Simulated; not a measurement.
# Cs3IO: normal modes, part 3 of 4

The task, for Cs3IO: relax the cell and compute the harmonic modes.

DFT PBE, scalar-relativistic, plane waves, PAW. Earlier steps stand in the parts before.

## Step 4: Variant: mp_grid.grid [9, 9, 6], lower_state_search standard, n_extra_bands 1

File input.yaml:

```yaml
crystal:
  lattice:
    - [8.3041543099, 0.0, 0.0]
    - [-4.152077155, 7.1916085893, 0.0]
    - [0.0, 0.0, 7.303421457]
  atoms:
    - { symbol: Cs, position: [0.3037801275, 0.1518900638, 0.75] }
    - { symbol: Cs, position: [0.6962198725, 0.8481099362, 0.25] }
    - { symbol: Cs, position: [0.8481099362, 0.1518900638, 0.75] }
    - { symbol: Cs, position: [0.1518900638, 0.8481099362, 0.25] }
    - { symbol: Cs, position: [0.8481099362, 0.6962198725, 0.75] }
    - { symbol: Cs, position: [0.1518900638, 0.3037801275, 0.25] }
    - { symbol: I, position: [0.6666666667, 0.3333333333, 0.25] }
    - { symbol: I, position: [0.3333333333, 0.6666666667, 0.75] }
    - { symbol: O, position: [0.0, 0.0, 0.5] }
    - { symbol: O, position: [0.0, 0.0, 0.0] }
basis:
  ecutwfc: 420
kpoints:
  mp_grid: { grid: [9, 9, 6] }
hamiltonian:
  xc: pbe
scf:
  occupations: { method: gaussian, width: 0.02 }
  lower_state_search: standard
  n_extra_bands: 1
output:
  forces: true
  eigenvalues: true
  stress: true
```

The run is started by

```sh
dft run input.yaml --threads 2 --pin off --max-ram 5120MiB --backend cpu --events-out ev --progress --plain --runs-dir out
```

The program printed:

```text
Warning: RAYON_NUM_THREADS=2 ignored (pool sized by the plan → 2); use --threads N
scf.n_extra_bands = 1 over 50 filled bands (N_el = 100.0): the run solves 51 bands
Engine: dft, aarch64-unknown-linux-gnu
Pseudopotentials: kind: paw
Pseudopotential: Cs, paw, valence charge 9, recommended cutoff 420 eV (normal), Cs.paw
Pseudopotential: I, paw, valence charge 17, recommended cutoff 420 eV (normal), I.paw
Pseudopotential: O, paw, valence charge 6, recommended cutoff 420 eV (normal), O.paw
Functional definition: PBE
  parameter kappa = 0.804
  parameter beta = 0.06672455060314922
  exchange = pbe_x(kappa = kappa, mu = beta*pi^2/3)
  correlation = pbe_c(beta = beta)
Crystal: 10 atoms, lattice volume = 436.162 Å³
Basis set: ecut = 420 eV, 8485 PW (Γ), exchange–correlation on 120×120×100 points (8 copies of the dense FFT grid, shifted against one another)
Bands: 51, of which v1, the nominal top of the filled ones, is band 50 counted from 1 (49 counted from 0)
Symmetry: 24 space group operations
Space group: P63/mmc (ITA 194), of the structure as read, at distance tolerance 7.6e-5 Å
k-points: 48 of 486
Non-local potential: Cs, projectors of the file, l = 0: 3, l = 1: 2, l = 2: 2, l = 3: 2
Non-local potential: I, projectors of the file, l = 0: 2, l = 1: 2, l = 2: 2, l = 3: 2
Non-local potential: O, projectors of the file, l = 0: 2, l = 1: 2, l = 2: 1
PAW form: soft (Blöchl's): semilocal exchange-correlation on the pseudo side does not see the compensation charge
PAW one-centre angular grid: Cs, 194 points (default); XC on 64 Gauss nodes
PAW one-centre angular grid: I, 590 points (default); XC on 64 Gauss nodes
PAW one-centre angular grid: O, 110 points (default); XC on 64 Gauss nodes
Initial density: superposition of atomic densities (neutral atoms: chi_scale 0, normalization atom), corrected by the library's trained network
Initial wavefunctions: pseudopotential atomic-orbital guess
Functional: x = pbe(κ = 0.804, μ = 0.2195149727645171), c = pbe(β = 0.06672455060314922)
SCF iter   1: F=—  HF=-50193.045988 eV  |F-HF|=—  |Δ(HF+E_count)|=         —  Δρ=1.54e-3  dr2=2.61e-2  ethr=1.77e-3  ⟨swp⟩=9.8  Hψ=13751  notcnv=0
preconditioner: auto → Resta (q_TF=auto, 2.134 Å⁻¹)  ε∞=3.6  [insulator: Δε(μ)=1.664 eV  Ē_g=9.114 eV  σ=0.020 eV  W_gap=1.00  n_scr=70 (ndim 8)  ℏωp=14.7 eV  f_vac=0.087  D(μ)=0.00/eV (n_scr^D=0)  ε∞_Penn≈3.6]
SCF iter   2: F=—  HF=-50193.041121 eV  |F-HF|=—  |Δ(HF+E_count)|=   4.87e-3  Δρ=1.24e-3  dr2=6.71e-3  ethr=2.61e-5  ⟨swp⟩=3.5  Hψ=5839  notcnv=0
SCF iter   3: F=—  HF=-50193.041180 eV  |F-HF|=—  |Δ(HF+E_count)|=   5.95e-5  Δρ=7.92e-4  dr2=3.90e-3  ethr=6.71e-6  ⟨swp⟩=2.0  Hψ=4127  notcnv=0
SCF iter   4: F=—  HF=-50193.040983 eV  |F-HF|=—  |Δ(HF+E_count)|=   1.97e-4  Δρ=1.54e-4  dr2=1.62e-4  ethr=3.90e-6  ⟨swp⟩=2.3  Hψ=3409  notcnv=0
SCF iter   5: F=—  HF=-50193.041143 eV  |F-HF|=—  |Δ(HF+E_count)|=   1.59e-4  Δρ=6.68e-5  dr2=3.79e-5  ethr=1.62e-7  ⟨swp⟩=2.0  Hψ=3752  notcnv=0
SCF iter   6: F=—  HF=-50193.040843 eV  |F-HF|=—  |Δ(HF+E_count)|=   3.00e-4  Δρ=1.34e-5  dr2=1.65e-6  ethr=3.79e-8  ⟨swp⟩=2.0  Hψ=4016  notcnv=0
SCF iter   7: F=—  HF=-50193.040845 eV  |F-HF|=—  |Δ(HF+E_count)|=   2.19e-6  Δρ=4.01e-6  dr2=1.31e-7  ethr=1.65e-9  ⟨swp⟩=2.0  Hψ=4319  notcnv=0
SCF iter   8: F=-50193.040845 eV  HF=-50193.040845 eV  |F-HF|=5.27e-9  |Δ(HF+E_count)|=   1.54e-7  Δρ=7.70e-7  dr2=3.44e-9  ethr=1.00e-10  ⟨swp⟩=7.5  Hψ=11615  notcnv=0
SCF 1 converged in 8 iterations: F = -50193.040845 eV  dr2 = 3.44e-9
SCF converged after 8 iterations
Free energy (F): -50193.040845 eV
Harris-Foulkes:  -50193.040845 eV  (|F-HF|=5.27e-9)
Internal energy: -50193.040845 eV  (E = F + TS)
E sigma→0 (E₀):  -50193.040845 eV
Fermi energy:    5.682005 eV
--- Per-component energies (eV) ---
  E_band       = -1100.006567
  E_kinetic    = 1584.260935
  E_local      = -7385.091160  (includes V_loc(G=0)·N_el)
  E_nonlocal   = 96.944589
  E_hartree    = 3422.412446
  E_xc         = -1454.769101
  E_vxc        = -1211.221611  (∫ρ·V_xc dr)
  E_paw        = -40349.036874  (= ΣΔE_a)
  E_vpaw       = -1029.727329  (= ΣTr[D̂ρ^β])
  E_aug_tail   = 0.004706  (compensation charges beyond the density's cutoff)
  E_ewald      = -6107.766386
  E_smearing   = -0.000000  (= −TS)
  E_closure    = -0.000000  (closes the sum)
  Σ components = -50193.040845   (vs F -50193.040845, Δ=0.00e0)
--- Forces (eV/Å), atoms counted from 1 ---
  atom   1  Cs     0.00156363     0.00090276     0.00000000
  atom   2  Cs    -0.00156363    -0.00090276     0.00000000
  atom   3  Cs    -0.00156363     0.00090276     0.00000000
  atom   4  Cs     0.00156363    -0.00090276     0.00000000
  atom   5  Cs     0.00000000    -0.00180552     0.00000000
  atom   6  Cs    -0.00000000     0.00180552     0.00000000
  atom   7  I      0.00000000     0.00000000     0.00000000
  atom   8  I     -0.00000000     0.00000000     0.00000000
  atom   9  O      0.00000000     0.00000000     0.00000000
  atom  10  O     -0.00000000     0.00000000    -0.00000000
  max |Σ_I F_I| component: 1.01e-18 eV/Å
--- Stress (GPa, compression-positive) ---
        0.047817      -0.000000       0.000000
       -0.000000       0.047817       0.000000
        0.000000       0.000000       0.044341
  P = ⅓ Tr σ = 0.0467 GPa (0.467 kbar)
--- Band table (eV; the first three rows and the last of 48) ---
  k-point 0: bands = ["-39.8847", "-39.8847", "-39.8847", "-39.8847", "-39.8815", "-39.8815", "-39.8815", "-39.8815", "-39.8809", "-39.8809", "-16.6679", "-16.5392", "-16.4760", "-16.4760", "-16.4261", "-16.4261", "-9.6772", "-9.6763", "-7.4586", "-7.4492", "-4.0520", "-3.8662", "-3.8662", "-3.8038", "-3.8038", "-3.5730", "-3.5730", "-3.5298", "-3.5156", "-3.2948", "-3.0921", "-3.0688", "-3.0688", "-3.0588", "-2.9180", "-2.9180", "-2.8338", "-2.8338", "2.3891", "2.4661", "2.4661", "2.4683", "2.5376", "2.5376", "4.5497", "4.7357", "4.7357", "4.7532", "4.7532", "4.8858", "6.4782"]
  k-point 1: bands = ["-39.8847", "-39.8847", "-39.8847", "-39.8847", "-39.8815", "-39.8815", "-39.8815", "-39.8815", "-39.8809", "-39.8809", "-16.6595", "-16.5480", "-16.4727", "-16.4727", "-16.4295", "-16.4295", "-9.6763", "-9.6756", "-7.4586", "-7.4502", "-4.0294", "-3.9046", "-3.9046", "-3.8311", "-3.8311", "-3.5750", "-3.4932", "-3.4932", "-3.4748", "-3.2817", "-3.1062", "-3.0819", "-3.0746", "-3.0746", "-2.9134", "-2.9134", "-2.8400", "-2.8400", "2.3769", "2.4551", "2.4699", "2.4699", "2.5377", "2.5377", "4.5945", "4.7134", "4.7134", "4.7512", "4.7512", "4.8230", "6.6870"]
  k-point 2: bands = ["-39.8847", "-39.8847", "-39.8847", "-39.8847", "-39.8815", "-39.8815", "-39.8815", "-39.8815", "-39.8809", "-39.8809", "-16.6364", "-16.5721", "-16.4636", "-16.4636", "-16.4387", "-16.4387", "-9.6745", "-9.6741", "-7.4580", "-7.4529", "-3.9563", "-3.9448", "-3.9448", "-3.8901", "-3.8901", "-3.6916", "-3.3734", "-3.3414", "-3.3414", "-3.2457", "-3.1494", "-3.1444", "-3.1102", "-3.1102", "-2.9000", "-2.9000", "-2.8567", "-2.8567", "2.3631", "2.4188", "2.4841", "2.4841", "2.5300", "2.5300", "4.6717", "4.6877", "4.6877", "4.7353", "4.7353", "4.7395", "7.1550"]
  k-point 47: bands = ["-39.8847", "-39.8847", "-39.8847", "-39.8847", "-39.8815", "-39.8815", "-39.8815", "-39.8815", "-39.8809", "-39.8809", "-16.5844", "-16.5844", "-16.4723", "-16.4723", "-16.4514", "-16.4514", "-9.6705", "-9.6705", "-7.4721", "-7.4721", "-3.8405", "-3.8405", "-3.8137", "-3.8137", "-3.6309", "-3.6309", "-3.3109", "-3.3109", "-3.2261", "-3.2261", "-3.2087", "-3.2087", "-3.2079", "-3.2079", "-3.1453", "-3.1453", "-2.9631", "-2.9631", "2.2787", "2.2787", "2.3035", "2.3035", "2.4309", "2.4309", "4.7166", "4.7166", "4.7354", "4.7354", "4.8399", "4.8399", "8.1001"]
```

Run time: 52 s. Hardware: 2 threads of Arm Neoverse V1, shared host; peak memory 1.2 GiB.

| run | ending | energy change | pressure (GPa) | gap (eV) | force (eV/Å) | cycles | time |
| --- | --- | --- | --- | --- | --- | --- | --- |
| step 3 | converged | 0 | 0.0 | 1.59 | 0.00 | - | 2.6 min |
| variant | converged | 0.0 meV/atom | 0.0 | 1.59 | 0.00 | 8 | 52 s |

Changing the k-point mesh, search for lower states and band count leaves the energy as it was (0.0 meV/atom).

## Step 5: The reference: the undisturbed cell on the scan's mesh

File input.yaml:

```yaml
crystal:
  lattice:
    - [8.3041543099, 0.0, 0.0]
    - [-4.152077155, 7.1916085893, 0.0]
    - [0.0, 0.0, 7.303421457]
  atoms:
    - { symbol: Cs, position: [0.3037801275, 0.1518900638, 0.75] }
    - { symbol: Cs, position: [0.6962198725, 0.8481099362, 0.25] }
    - { symbol: Cs, position: [0.8481099362, 0.1518900638, 0.75] }
    - { symbol: Cs, position: [0.1518900638, 0.8481099362, 0.25] }
    - { symbol: Cs, position: [0.8481099362, 0.6962198725, 0.75] }
    - { symbol: Cs, position: [0.1518900638, 0.3037801275, 0.25] }
    - { symbol: I, position: [0.6666666667, 0.3333333333, 0.25] }
    - { symbol: I, position: [0.3333333333, 0.6666666667, 0.75] }
    - { symbol: O, position: [0.0, 0.0, 0.5] }
    - { symbol: O, position: [0.0, 0.0, 0.0] }
basis:
  ecutwfc: 420
kpoints:
  mp_grid: { grid: [6, 6, 4] }
hamiltonian:
  xc: pbe
scf:
  occupations: { method: gaussian, width: 0.05 }
output:
  forces: true
  stress: true
  eigenvalues: true
```

The run is started by

```sh
dft run input.yaml --threads 2 --pin off --max-ram 5120MiB --backend cpu --events-out ev --progress --plain --runs-dir out
```

The program printed:

```text
Warning: RAYON_NUM_THREADS=2 ignored (pool sized by the plan → 2); use --threads N
Engine: dft, aarch64-unknown-linux-gnu
Pseudopotentials: kind: paw
Pseudopotential: Cs, paw, valence charge 9, recommended cutoff 420 eV (normal), Cs.paw
Pseudopotential: I, paw, valence charge 17, recommended cutoff 420 eV (normal), I.paw
Pseudopotential: O, paw, valence charge 6, recommended cutoff 420 eV (normal), O.paw
Functional definition: PBE
  parameter kappa = 0.804
  parameter beta = 0.06672455060314922
  exchange = pbe_x(kappa = kappa, mu = beta*pi^2/3)
  correlation = pbe_c(beta = beta)
Crystal: 10 atoms, lattice volume = 436.162 Å³
Basis set: ecut = 420 eV, 8485 PW (Γ), exchange–correlation on 120×120×100 points (8 copies of the dense FFT grid, shifted against one another)
Bands: 60, of which v1, the nominal top of the filled ones, is band 50 counted from 1 (49 counted from 0)
Symmetry: 24 space group operations
Space group: P63/mmc (ITA 194), of the structure as read, at distance tolerance 7.6e-5 Å
k-points: 21 of 144
Non-local potential: Cs, projectors of the file, l = 0: 3, l = 1: 2, l = 2: 2, l = 3: 2
Non-local potential: I, projectors of the file, l = 0: 2, l = 1: 2, l = 2: 2, l = 3: 2
Non-local potential: O, projectors of the file, l = 0: 2, l = 1: 2, l = 2: 1
PAW form: soft (Blöchl's): semilocal exchange-correlation on the pseudo side does not see the compensation charge
PAW one-centre angular grid: Cs, 194 points (default); XC on 64 Gauss nodes
PAW one-centre angular grid: I, 590 points (default); XC on 64 Gauss nodes
PAW one-centre angular grid: O, 110 points (default); XC on 64 Gauss nodes
Initial density: superposition of atomic densities (neutral atoms: chi_scale 0, normalization atom), corrected by the library's trained network
Initial wavefunctions: pseudopotential atomic-orbital guess
Functional: x = pbe(κ = 0.804, μ = 0.2195149727645171), c = pbe(β = 0.06672455060314922)
SCF iter   1: F=—  HF=-50193.042346 eV  |F-HF|=—  |Δ(HF+E_count)|=         —  Δρ=1.68e-3  dr2=3.07e-2  ethr=1.77e-3  ⟨swp⟩=14.0  Hψ=7096  notcnv=0
preconditioner: auto → Resta (q_TF=auto, 2.134 Å⁻¹)  ε∞=3.1  [insulator: Δε(μ)=1.664 eV  Ē_g=10.011 eV  σ=0.050 eV  W_gap=1.00  n_scr=70 (ndim 8)  ℏωp=14.7 eV  f_vac=0.087  D(μ)=0.00/eV (n_scr^D=0)  ε∞_Penn≈3.1]
SCF iter   2: F=—  HF=-50193.041947 eV  |F-HF|=—  |Δ(HF+E_count)|=   3.99e-4  Δρ=1.71e-3  dr2=1.23e-2  ethr=3.07e-5  ⟨swp⟩=2.6  Hψ=2569  notcnv=0  defer=56
SCF iter   3: F=—  HF=-50193.040889 eV  |F-HF|=—  |Δ(HF+E_count)|=   1.06e-3  Δρ=6.81e-4  dr2=3.14e-3  ethr=1.23e-5  ⟨swp⟩=2.0  Hψ=1905  notcnv=0  defer=40
automatic band count: iteration 3 solves 59 bands in place of 60: the levels show a gap, and the empty bands left out lie too high to hold charge; the band table lists the bands solved (type scf.n_extra_bands for more)
SCF iter   4: F=—  HF=-50193.041001 eV  |F-HF|=—  |Δ(HF+E_count)|=   1.13e-4  Δρ=3.20e-4  dr2=8.01e-4  ethr=3.14e-6  ⟨swp⟩=2.0  Hψ=1343  notcnv=0  defer=40
SCF iter   5: F=—  HF=-50193.041163 eV  |F-HF|=—  |Δ(HF+E_count)|=   1.62e-4  Δρ=8.64e-5  dr2=5.96e-5  ethr=8.01e-7  ⟨swp⟩=2.0  Hψ=1513  notcnv=0  defer=40
SCF iter   6: F=—  HF=-50193.040873 eV  |F-HF|=—  |Δ(HF+E_count)|=   2.90e-4  Δρ=1.58e-5  dr2=2.65e-6  ethr=5.96e-8  ⟨swp⟩=2.0  Hψ=1956  notcnv=0  defer=43
SCF iter   7: F=—  HF=-50193.040875 eV  |F-HF|=—  |Δ(HF+E_count)|=   1.91e-6  Δρ=6.63e-6  dr2=3.15e-7  ethr=2.65e-9  ⟨swp⟩=2.0  Hψ=1940  notcnv=0  defer=44
SCF iter   8: F=-50193.040875 eV  HF=-50193.040875 eV  |F-HF|=6.80e-9  |Δ(HF+E_count)|=   1.59e-7  Δρ=2.00e-6  dr2=1.36e-8  ethr=1.00e-10  ⟨swp⟩=14.5  Hψ=6112  notcnv=0
SCF 1 converged in 8 iterations: F = -50193.040875 eV  dr2 = 1.36e-8
SCF converged after 8 iterations
Free energy (F): -50193.040875 eV
Harris-Foulkes:  -50193.040875 eV  (|F-HF|=6.80e-9)
Internal energy: -50193.040875 eV  (E = F + TS)
E sigma→0 (E₀):  -50193.040875 eV
Fermi energy:    5.682692 eV
--- Per-component energies (eV) ---
  E_band       = -1100.007263
  E_kinetic    = 1584.260601
  E_local      = -7385.095426  (includes V_loc(G=0)·N_el)
  E_nonlocal   = 96.946027
  E_hartree    = 3422.416108
  E_xc         = -1454.768894
  E_vxc        = -1211.221355  (∫ρ·V_xc dr)
  E_paw        = -40349.037611  (= ΣΔE_a)
  E_vpaw       = -1029.728455  (= ΣTr[D̂ρ^β])
  E_aug_tail   = 0.004706  (compensation charges beyond the density's cutoff)
  E_ewald      = -6107.766386
  E_smearing   = -0.000000  (= −TS)
  E_closure    = 0.000000  (closes the sum)
  Σ components = -50193.040875   (vs F -50193.040875, Δ=0.00e0)
--- Forces (eV/Å), atoms counted from 1 ---
  atom   1  Cs     0.00153282     0.00088497     0.00000000
  atom   2  Cs    -0.00153282    -0.00088497     0.00000000
  atom   3  Cs    -0.00153282     0.00088497     0.00000000
  atom   4  Cs     0.00153282    -0.00088497     0.00000000
  atom   5  Cs     0.00000000    -0.00176995     0.00000000
  atom   6  Cs    -0.00000000     0.00176995     0.00000000
  atom   7  I     -0.00000000     0.00000000     0.00000000
  atom   8  I     -0.00000000    -0.00000000     0.00000000
  atom   9  O      0.00000000    -0.00000000     0.00000000
  atom  10  O      0.00000000    -0.00000000    -0.00000000
  max |Σ_I F_I| component: 1.01e-18 eV/Å
--- Stress (GPa, compression-positive) ---
        0.047723      -0.000000       0.000000
        0.000000       0.047723       0.000000
        0.000000       0.000000       0.044342
  P = ⅓ Tr σ = 0.0466 GPa (0.466 kbar)
--- Band table (eV; the first three rows and the last of 21) ---
  k-point 0: bands = ["-39.8848", "-39.8848", "-39.8848", "-39.8848", "-39.8815", "-39.8815", "-39.8815", "-39.8815", "-39.8810", "-39.8810", "-16.6679", "-16.5392", "-16.4760", "-16.4760", "-16.4261", "-16.4261", "-9.6772", "-9.6763", "-7.4586", "-7.4492", "-4.0520", "-3.8662", "-3.8662", "-3.8038", "-3.8038", "-3.5730", "-3.5730", "-3.5298", "-3.5156", "-3.2948", "-3.0921", "-3.0688", "-3.0688", "-3.0588", "-2.9180", "-2.9180", "-2.8338", "-2.8338", "2.3891", "2.4661", "2.4661", "2.4683", "2.5377", "2.5377", "4.5497", "4.7357", "4.7357", "4.7532", "4.7532", "4.8858", "6.4782", "7.7572", "7.7572", "7.9238", "7.9238", "7.9266", "8.0485", "8.5796", "8.5984"]
  k-point 1: bands = ["-39.8848", "-39.8848", "-39.8848", "-39.8848", "-39.8815", "-39.8815", "-39.8815", "-39.8815", "-39.8810", "-39.8810", "-16.6495", "-16.5585", "-16.4688", "-16.4688", "-16.4335", "-16.4335", "-9.6754", "-9.6749", "-7.4585", "-7.4514", "-3.9996", "-3.9294", "-3.9294", "-3.8593", "-3.8593", "-3.6268", "-3.4291", "-3.4196", "-3.4196", "-3.2661", "-3.1228", "-3.1103", "-3.0867", "-3.0867", "-2.9078", "-2.9078", "-2.8472", "-2.8472", "2.3677", "2.4391", "2.4755", "2.4755", "2.5356", "2.5356", "4.6353", "4.6968", "4.6968", "4.7458", "4.7458", "4.7752", "6.9056", "7.8321", "7.8321", "7.8430", "7.8430", "7.9293", "8.3262", "8.4070", "8.8073"]
  k-point 2: bands = ["-39.8848", "-39.8848", "-39.8848", "-39.8848", "-39.8815", "-39.8815", "-39.8815", "-39.8815", "-39.8810", "-39.8810", "-16.6045", "-16.6045", "-16.4512", "-16.4512", "-16.4512", "-16.4512", "-9.6735", "-9.6735", "-7.4560", "-7.4560", "-3.9383", "-3.9383", "-3.9383", "-3.9383", "-3.8344", "-3.8344", "-3.2533", "-3.2533", "-3.2008", "-3.2008", "-3.2008", "-3.2008", "-3.1955", "-3.1955", "-2.8791", "-2.8791", "-2.8791", "-2.8791", "2.3786", "2.3786", "2.5084", "2.5084", "2.5084", "2.5084", "4.7026", "4.7026", "4.7026", "4.7026", "4.7085", "4.7085", "7.6164", "7.6164", "7.8683", "7.8683", "7.8683", "7.8683", "8.6133", "8.6133", "8.7662"]
  k-point 20: bands = ["-39.8848", "-39.8848", "-39.8848", "-39.8848", "-39.8815", "-39.8815", "-39.8815", "-39.8815", "-39.8810", "-39.8810", "-16.5844", "-16.5844", "-16.4723", "-16.4723", "-16.4514", "-16.4514", "-9.6706", "-9.6706", "-7.4721", "-7.4721", "-3.8405", "-3.8405", "-3.8137", "-3.8137", "-3.6309", "-3.6309", "-3.3109", "-3.3109", "-3.2261", "-3.2261", "-3.2087", "-3.2087", "-3.2079", "-3.2079", "-3.1453", "-3.1453", "-2.9631", "-2.9631", "2.2787", "2.2787", "2.3035", "2.3035", "2.4310", "2.4310", "4.7166", "4.7166", "4.7354", "4.7354", "4.8399", "4.8399", "8.1001", "8.1001", "8.6038", "8.6038", "8.7164", "8.7164", "8.8135", "8.8135", "9.1048"]
```

Wall time 27 s (2 threads of Arm Neoverse V1, shared host); peak memory 0.95 GiB.

The reference gives a free energy of -50193.0409 eV, pressure 0.05 GPa, largest force 0.002 eV/Å and gap on the mesh 1.59 eV.

(Continued in part 4 of 4.)
